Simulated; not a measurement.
# SiGe2H (quartet): CAM-B3LYP, wB97M-V, B2PLYP, RPA-PBE over vertical spin and charge gaps and displaced geometries, cc-pVDZ, part 2 of 3

Gaussian basis; cc-pVDZ, all electrons in the functionals, frozen cores in the correlation of double hybrids and RPA. The steps go on from the part before.

## Step 9: wB97M-V, charge 1, quintet

Input file in.yaml:

```yaml
crystal:
  periodic: [false, false, false]
  atoms:
    - {symbol: Ge, position_ang: [-0.000015, -0.338275, 2.950562]}
    - {symbol: Ge, position_ang: [-0.000058, -0.237035, 0.556558]}
    - {symbol: Si, position_ang: [-0.000003, -0.479908, -1.765641]}
    - {symbol: H, position_ang: [0.000075, 1.055218, -1.741479]}
basis:
  gaussian: {orbitals: cc-pVDZ}
total_charge: 1
magnetization: {spin_polarized: true, initial_magnetization: 4}
hamiltonian: {xc: {name: wB97M-V}}
output: {orbitals: {seedname: orbitals}}
```

Run with:

```bash
$ dft run in.yaml --threads 1 --pin off --events-out ev --progress --plain --max-ram 2393MiB
```

Standard output, shortened:

```text
Functional definition: wB97M-V
  name "wB97M-V"
  cite "Mardirossian & Head-Gordon, J. Chem. Phys. 144, 214110 (2016) doi:10.1063/1.4952647"
  cite "Becke, J. Chem. Phys. 107, 8554 (1997) doi:10.1063/1.475007"
  cite "Vydrov & Van Voorhis, J. Chem. Phys. 133, 244103 (2010) doi:10.1063/1.3521275"
  # Of w^i u^j: cxij and so on, Table III.
[...]
  gx(w, u) = 1 - cx + cx01*u + cx10*w
[...]
886 factors; integrals over basis functions are off by at most 1.3e-3 eV
242 factors; integrals over basis functions are off by at most 6.8e-6 eV
[...]
mean field -120910.38374635 eV, -4443.3746466768 hartree, gradient 3.3e-5 eV, S^2 6.016552; 6 other end points of the search recorded, 0 dependent functions left out
reference -120910.38378212 eV, -4443.3746479910 hartree; 41, 37 occupied and 36, 40 virtual orbitals, 886 factors
Total energy: -120910.38378212 eV, -4443.3746479910 hartree
```

It took 52 s on 1 thread of Arm Neoverse V1, shared host; peak memory 0.41 GiB.

From the report: ⟨S²⟩ of the determinant 6.017 (pure quintet: 6.00).

From charge 0, quartet: +188.5 kcal/mol.

## Step 10: wB97M-V, displaced geometry v1

Input file in.yaml:

```yaml
crystal:
  periodic: [false, false, false]
  atoms:
    - {symbol: Ge, position_ang: [0.002322, -0.340120, 2.972783]}
    - {symbol: Ge, position_ang: [0.001446, -0.255022, 0.567626]}
    - {symbol: Si, position_ang: [0.049465, -0.438585, -1.797186]}
    - {symbol: H, position_ang: [-0.053234, 1.033727, -1.743222]}
basis:
  gaussian: {orbitals: cc-pVDZ}
magnetization: {spin_polarized: true, initial_magnetization: 3}
hamiltonian: {xc: {name: wB97M-V}}
output: {orbitals: {seedname: orbitals}}
```

Launched as before.

Standard output, shortened:

```text
Functional definition: wB97M-V
  name "wB97M-V"
  cite "Mardirossian & Head-Gordon, J. Chem. Phys. 144, 214110 (2016) doi:10.1063/1.4952647"
  cite "Becke, J. Chem. Phys. 107, 8554 (1997) doi:10.1063/1.475007"
  cite "Vydrov & Van Voorhis, J. Chem. Phys. 133, 244103 (2010) doi:10.1063/1.3521275"
  # Of w^i u^j: cxij and so on, Table III.
[...]
  gx(w, u) = 1 - cx + cx01*u + cx10*w
[...]
886 factors; integrals over basis functions are off by at most 1.2e-3 eV
242 factors; integrals over basis functions are off by at most 6.5e-6 eV
[...]
mean field -120918.51772422 eV, -4443.6735648499 hartree, gradient 4.9e-5 eV, S^2 3.755019; 6 other end points of the search recorded, 0 dependent functions left out
reference -120918.51775899 eV, -4443.6735661278 hartree; 41, 38 occupied and 36, 39 virtual orbitals, 886 factors
Total energy: -120918.51775899 eV, -4443.6735661278 hartree
```

Wall time 50 s (1 thread of Arm Neoverse V1, shared host); peak memory 0.41 GiB.

From the report: ⟨S²⟩ of the determinant 3.755 (pure quartet: 3.75).

From charge 0, quartet: +0.9 kcal/mol.

## Step 11: wB97M-V, displaced geometry v2

Input file in.yaml:

```yaml
crystal:
  periodic: [false, false, false]
  atoms:
    - {symbol: Ge, position_ang: [0.064554, -0.314526, 2.941403]}
    - {symbol: Ge, position_ang: [-0.100364, -0.204912, 0.558993]}
    - {symbol: Si, position_ang: [-0.023688, -0.480209, -1.771386]}
    - {symbol: H, position_ang: [0.059498, 0.999647, -1.729010]}
basis:
  gaussian: {orbitals: cc-pVDZ}
magnetization: {spin_polarized: true, initial_magnetization: 3}
hamiltonian: {xc: {name: wB97M-V}}
output: {forces: true, orbitals: {seedname: orbitals}}
```

Launched as before.

Standard output:

```text
Functional definition: wB97M-V
  name "wB97M-V"
  cite "Mardirossian & Head-Gordon, J. Chem. Phys. 144, 214110 (2016) doi:10.1063/1.4952647"
  cite "Becke, J. Chem. Phys. 107, 8554 (1997) doi:10.1063/1.475007"
  cite "Vydrov & Van Voorhis, J. Chem. Phys. 133, 244103 (2010) doi:10.1063/1.3521275"
  # Of w^i u^j: cxij and so on, Table III.
  parameter omega = 0.3/bohr
  parameter cx = 0.15
  parameter cx01 = 1.007
  parameter cx10 = 0.259
  parameter css00 = 0.443
  parameter css04 = -1.437
  parameter css10 = -4.535
  parameter css20 = -3.390
  parameter css43 = 4.278
  parameter cos00 = 1.000
  parameter cos10 = 1.358
  parameter cos20 = 2.924
  parameter cos21 = -8.812
  parameter cos60 = -1.390
  parameter cos61 = 9.142
  parameter b = 6.0
  parameter c = 0.01
  gx(w, u) = 1 - cx + cx01*u + cx10*w
  gss(w, u) = css00 + css04*u^4 + css10*w + css20*w^2 + css43*w^4*u^3
  gos(w, u) = cos00 + cos10*w + (cos20 + cos21*u)*w^2 + (cos60 + cos61*u)*w^6
  exchange = spin_sum(e_x_unif_sr(omega)*gx(b97_w, b97_u_x)) + cx*exact_x_sr(omega) + exact_x_lr(omega)
  correlation = spin_sum(e_c_pw_mod_same_spin*gss(b97_w, b97_u_same))
      + integral(e_c_pw_mod_opposite_spin*gos(b97_w_opposite, b97_u_opposite)) + vv10(b, c)
886 factors; integrals over basis functions are off by at most 1.3e-3 eV
242 factors; integrals over basis functions are off by at most 6.2e-6 eV
mean field evaluation 1: about -120917.8806 eV, gradient 7.1e0 eV
mean field evaluation 2: about -120918.2116 eV, gradient 5.2e0 eV
mean field evaluation 4: about -120918.4908 eV, gradient 3.8e-1 eV
mean field evaluation 8: about -120918.5206 eV, gradient 1.1e-1 eV
mean field evaluation 16: about -120918.5222 eV, gradient 5.3e-3 eV
mean field evaluation 32: about -120918.5222 eV, gradient 7.0e-5 eV
mean field -120918.52223175 eV, -4443.6737304986 hartree, gradient 3.6e-6 eV, S^2 3.755482; 6 other end points of the search recorded, 0 dependent functions left out
the calculation of the forces begins
reference -120918.52226651 eV, -4443.6737317759 hartree; 41, 38 occupied and 36, 39 virtual orbitals, 886 factors
Total energy: -120918.52226651 eV, -4443.6737317759 hartree
Atom 0 at     0.064554    -0.314526     2.941403 Å, force    -0.030891     0.020260     0.043420 eV/Å
Atom 1 at    -0.100364    -0.204912     0.558993 Å, force     0.065445    -0.102029    -0.123775 eV/Å
Atom 2 at    -0.023688    -0.480209    -1.771386 Å, force    -0.089098    -0.928073     0.129423 eV/Å
Atom 3 at     0.059498     0.999647    -1.729010 Å, force     0.054544     1.009843    -0.049068 eV/Å
Dipole moment:    -0.016367     0.058756     0.141051 e Å
```

Run time: 74 s. Hardware: 1 thread of Arm Neoverse V1, shared host; peak memory 0.42 GiB.

From the report: ⟨S²⟩ of the determinant 3.755 (pure quartet: 3.75).

From charge 0, quartet: +0.8 kcal/mol.

## Step 12: B2PLYP, charge 0, quartet

Input file in.yaml:

```yaml
crystal:
  periodic: [false, false, false]
  atoms:
    - {symbol: Ge, position_ang: [-0.000015, -0.338275, 2.950562]}
    - {symbol: Ge, position_ang: [-0.000058, -0.237035, 0.556558]}
    - {symbol: Si, position_ang: [-0.000003, -0.479908, -1.765641]}
    - {symbol: H, position_ang: [0.000075, 1.055218, -1.741479]}
basis:
  gaussian: {orbitals: cc-pVDZ}
magnetization: {spin_polarized: true, initial_magnetization: 3}
hamiltonian: {xc: {name: B2PLYP}}
correlation: {electrons: outside_noble_gas}
```

Launched as before.

Standard output, shortened:

```text
Functional definition: B2PLYP
  name "B2PLYP"
  cite "Grimme, J. Chem. Phys. 124, 034108 (2006) doi:10.1063/1.2148954"
  cite "Becke, Phys. Rev. A 38, 3098 (1988) doi:10.1103/PhysRevA.38.3098"
  cite "Lee, Yang & Parr, Phys. Rev. B 37, 785 (1988) doi:10.1103/PhysRevB.37.785"
[...]
886 factors; integrals over basis functions are off by at most 1.3e-3 eV
[...]
mean field -120897.22992519 eV, -4442.8912526652 hartree, gradient 2.2e-6 eV, S^2 3.761090; 4 other end points of the search recorded, 0 dependent functions left out
33 core orbitals not correlated: weight in the atoms' cores, before any rotation towards them, 0.999 or more for the frozen orbitals, at most 0.000 for the correlated occupied ones
reference -120897.23007325 eV, -4442.8912581062 hartree; 8, 5 occupied and 36, 39 virtual orbitals, 886 factors
second order -7.48933597 eV of doubles, -0.00000000 eV of singles
Total energy: -120899.25219396 eV, -4442.9655696717 hartree
```

It took 13 s on 1 thread of Arm Neoverse V1, shared host.

From the report: ⟨S²⟩ of the determinant 3.761 (pure quartet: 3.75).

## Step 13: B2PLYP, charge 0, doublet

in.yaml: that of step 12 with these lines changed.

```diff
@@ -9,3 +9,3 @@
   gaussian: {orbitals: cc-pVDZ}
-magnetization: {spin_polarized: true, initial_magnetization: 3}
+magnetization: {spin_polarized: true, initial_magnetization: 1}
 hamiltonian: {xc: {name: B2PLYP}}
```

Launched as before.

Standard output, shortened:

```text
Functional definition: B2PLYP
  name "B2PLYP"
  cite "Grimme, J. Chem. Phys. 124, 034108 (2006) doi:10.1063/1.2148954"
  cite "Becke, Phys. Rev. A 38, 3098 (1988) doi:10.1103/PhysRevA.38.3098"
  cite "Lee, Yang & Parr, Phys. Rev. B 37, 785 (1988) doi:10.1103/PhysRevB.37.785"
[...]
886 factors; integrals over basis functions are off by at most 1.3e-3 eV
[...]
mean field -120897.77597577 eV, -4442.9113196536 hartree, gradient 3.0e-6 eV, S^2 1.135720; 8 other end points of the search recorded, 0 dependent functions left out
33 core orbitals not correlated: weight in the atoms' cores, before any rotation towards them, 0.999 or more for the frozen orbitals, at most 0.000 for the correlated occupied ones
reference -120897.77612160 eV, -4442.9113250127 hartree; 7, 6 occupied and 37, 38 virtual orbitals, 886 factors
second order -8.18349966 eV of doubles, -0.00000000 eV of singles
Total energy: -120899.98566651 eV, -4442.9925242905 hartree
```

Wall time 29 s (1 thread of Arm Neoverse V1, shared host); peak memory 0.29 GiB.

From the report: ⟨S²⟩ of the determinant 1.136 (pure doublet: 0.75).

From charge 0, quartet: -16.9 kcal/mol.

## Step 14: B2PLYP, charge 0, sextet

in.yaml: that of step 13 with these lines changed.

```diff
@@ -9,3 +9,3 @@
   gaussian: {orbitals: cc-pVDZ}
-magnetization: {spin_polarized: true, initial_magnetization: 1}
+magnetization: {spin_polarized: true, initial_magnetization: 5}
 hamiltonian: {xc: {name: B2PLYP}}
```

The command is unchanged.

Standard output, shortened:

```text
Functional definition: B2PLYP
  name "B2PLYP"
  cite "Grimme, J. Chem. Phys. 124, 034108 (2006) doi:10.1063/1.2148954"
  cite "Becke, Phys. Rev. A 38, 3098 (1988) doi:10.1103/PhysRevA.38.3098"
  cite "Lee, Yang & Parr, Phys. Rev. B 37, 785 (1988) doi:10.1103/PhysRevB.37.785"
[...]
886 factors; integrals over basis functions are off by at most 1.3e-3 eV
[...]
mean field -120895.14242594 eV, -4442.8145384827 hartree, gradient 3.5e-6 eV, S^2 8.768608; 6 other end points of the search recorded, 0 dependent functions left out
33 core orbitals not correlated: weight in the atoms' cores, before any rotation towards them, 0.999 or more for the frozen orbitals, at most 0.001 for the correlated occupied ones
reference -120895.14257311 eV, -4442.8145438909 hartree; 9, 4 occupied and 35, 40 virtual orbitals, 886 factors
second order -6.89130308 eV of doubles, -0.00000000 eV of singles
Total energy: -120897.00322494 eV, -4442.8829215845 hartree
```

Wall time 22 s (1 thread of Arm Neoverse V1, shared host); peak memory 0.28 GiB.

From the report: ⟨S²⟩ of the determinant 8.769 (pure sextet: 8.75).

From charge 0, quartet: +51.9 kcal/mol.

## Step 15: B2PLYP, charge 1, triplet

in.yaml: that of step 14 with these lines changed.

```diff
@@ -9,3 +9,4 @@
   gaussian: {orbitals: cc-pVDZ}
-magnetization: {spin_polarized: true, initial_magnetization: 5}
+total_charge: 1
+magnetization: {spin_polarized: true, initial_magnetization: 2}
 hamiltonian: {xc: {name: B2PLYP}}
```

The command is unchanged.

Standard output, shortened:

```text
Functional definition: B2PLYP
  name "B2PLYP"
  cite "Grimme, J. Chem. Phys. 124, 034108 (2006) doi:10.1063/1.2148954"
  cite "Becke, Phys. Rev. A 38, 3098 (1988) doi:10.1103/PhysRevA.38.3098"
  cite "Lee, Yang & Parr, Phys. Rev. B 37, 785 (1988) doi:10.1103/PhysRevB.37.785"
[...]
886 factors; integrals over basis functions are off by at most 1.3e-3 eV
[...]
mean field -120890.61228745 eV, -4442.6480589637 hartree, gradient 9.0e-6 eV, S^2 2.007432; 4 other end points of the search recorded, 0 dependent functions left out
33 core orbitals not correlated: weight in the atoms' cores, before any rotation towards them, 0.999 or more for the frozen orbitals, at most 0.001 for the correlated occupied ones
reference -120890.61243063 eV, -4442.6480642254 hartree; 7, 5 occupied and 37, 39 virtual orbitals, 886 factors
second order -6.97032647 eV of doubles, -0.00000000 eV of singles
Total energy: -120892.49441878 eV, -4442.7172260142 hartree
```

Run time: 13 s. Hardware: 1 thread of Arm Neoverse V1, shared host.

From the report: ⟨S²⟩ of the determinant 2.007 (pure triplet: 2.00).

From charge 0, quartet: +155.8 kcal/mol.

## Step 16: B2PLYP, charge 1, quintet

in.yaml: that of step 15 with these lines changed.

```diff
@@ -10,3 +10,3 @@
 total_charge: 1
-magnetization: {spin_polarized: true, initial_magnetization: 2}
+magnetization: {spin_polarized: true, initial_magnetization: 4}
 hamiltonian: {xc: {name: B2PLYP}}
```

Launched as before.

Standard output, shortened:

```text
Functional definition: B2PLYP
  name "B2PLYP"
  cite "Grimme, J. Chem. Phys. 124, 034108 (2006) doi:10.1063/1.2148954"
  cite "Becke, Phys. Rev. A 38, 3098 (1988) doi:10.1103/PhysRevA.38.3098"
  cite "Lee, Yang & Parr, Phys. Rev. B 37, 785 (1988) doi:10.1103/PhysRevB.37.785"
[...]
886 factors; integrals over basis functions are off by at most 1.3e-3 eV
[...]
mean field -120889.42029432 eV, -4442.6042540242 hartree, gradient 5.4e-6 eV, S^2 6.018413; 6 other end points of the search recorded, 0 dependent functions left out
33 core orbitals not correlated: weight in the atoms' cores, before any rotation towards them, 0.999 or more for the frozen orbitals, at most 0.001 for the correlated occupied ones
reference -120889.42044097 eV, -4442.6042594135 hartree; 8, 4 occupied and 36, 40 virtual orbitals, 886 factors
second order -6.88662651 eV of doubles, -0.00000000 eV of singles
Total energy: -120891.27983013 eV, -4442.6725907048 hartree
```

It took 14 s on 1 thread of Arm Neoverse V1, shared host.

From the report: ⟨S²⟩ of the determinant 6.018 (pure quintet: 6.00).

From charge 0, quartet: +183.8 kcal/mol.

## Step 17: B2PLYP, displaced geometry v1

Input file in.yaml:

```yaml
crystal:
  periodic: [false, false, false]
  atoms:
    - {symbol: Ge, position_ang: [0.002322, -0.340120, 2.972783]}
    - {symbol: Ge, position_ang: [0.001446, -0.255022, 0.567626]}
    - {symbol: Si, position_ang: [0.049465, -0.438585, -1.797186]}
    - {symbol: H, position_ang: [-0.053234, 1.033727, -1.743222]}
basis:
  gaussian: {orbitals: cc-pVDZ}
magnetization: {spin_polarized: true, initial_magnetization: 3}
hamiltonian: {xc: {name: B2PLYP}}
correlation: {electrons: outside_noble_gas}
```

Launched as before.

Standard output, shortened:

```text
Functional definition: B2PLYP
  name "B2PLYP"
  cite "Grimme, J. Chem. Phys. 124, 034108 (2006) doi:10.1063/1.2148954"
  cite "Becke, Phys. Rev. A 38, 3098 (1988) doi:10.1103/PhysRevA.38.3098"
  cite "Lee, Yang & Parr, Phys. Rev. B 37, 785 (1988) doi:10.1103/PhysRevB.37.785"
[...]
886 factors; integrals over basis functions are off by at most 1.2e-3 eV
[...]
mean field -120897.20677084 eV, -4442.8904017585 hartree, gradient 2.1e-6 eV, S^2 3.760951; 4 other end points of the search recorded, 0 dependent functions left out
33 core orbitals not correlated: weight in the atoms' cores, before any rotation towards them, 0.999 or more for the frozen orbitals, at most 0.000 for the correlated occupied ones
reference -120897.20691917 eV, -4442.8904072094 hartree; 8, 5 occupied and 36, 39 virtual orbitals, 886 factors
second order -7.48871762 eV of doubles, -0.00000000 eV of singles
Total energy: -120899.22887292 eV, -4442.9647126394 hartree
```

It took 13 s on 1 thread of Arm Neoverse V1, shared host.

From the report: ⟨S²⟩ of the determinant 3.761 (pure quartet: 3.75).

From charge 0, quartet: +0.5 kcal/mol.

## Step 18: B2PLYP, displaced geometry v2

Input file in.yaml:

```yaml
crystal:
  periodic: [false, false, false]
  atoms:
    - {symbol: Ge, position_ang: [0.064554, -0.314526, 2.941403]}
    - {symbol: Ge, position_ang: [-0.100364, -0.204912, 0.558993]}
    - {symbol: Si, position_ang: [-0.023688, -0.480209, -1.771386]}
    - {symbol: H, position_ang: [0.059498, 0.999647, -1.729010]}
basis:
  gaussian: {orbitals: cc-pVDZ}
magnetization: {spin_polarized: true, initial_magnetization: 3}
hamiltonian: {xc: {name: B2PLYP}}
correlation: {electrons: outside_noble_gas}
```

Same command.

Standard output, shortened:

```text
Functional definition: B2PLYP
  name "B2PLYP"
  cite "Grimme, J. Chem. Phys. 124, 034108 (2006) doi:10.1063/1.2148954"
  cite "Becke, Phys. Rev. A 38, 3098 (1988) doi:10.1103/PhysRevA.38.3098"
  cite "Lee, Yang & Parr, Phys. Rev. B 37, 785 (1988) doi:10.1103/PhysRevB.37.785"
[...]
886 factors; integrals over basis functions are off by at most 1.3e-3 eV
[...]
mean field -120897.19745880 eV, -4442.8900595474 hartree, gradient 9.8e-6 eV, S^2 3.761721; 4 other end points of the search recorded, 0 dependent functions left out
33 core orbitals not correlated: weight in the atoms' cores, before any rotation towards them, 0.999 or more for the frozen orbitals, at most 0.000 for the correlated occupied ones
reference -120897.19760482 eV, -4442.8900649133 hartree; 8, 5 occupied and 36, 39 virtual orbitals, 886 factors
second order -7.48612354 eV of doubles, -0.00000000 eV of singles
Total energy: -120899.21885817 eV, -4442.9643446041 hartree
```

Run time: 13 s. Hardware: 1 thread of Arm Neoverse V1, shared host.

From the report: ⟨S²⟩ of the determinant 3.762 (pure quartet: 3.75).

From charge 0, quartet: +0.8 kcal/mol.

(Part 2 of 3 ends here.)
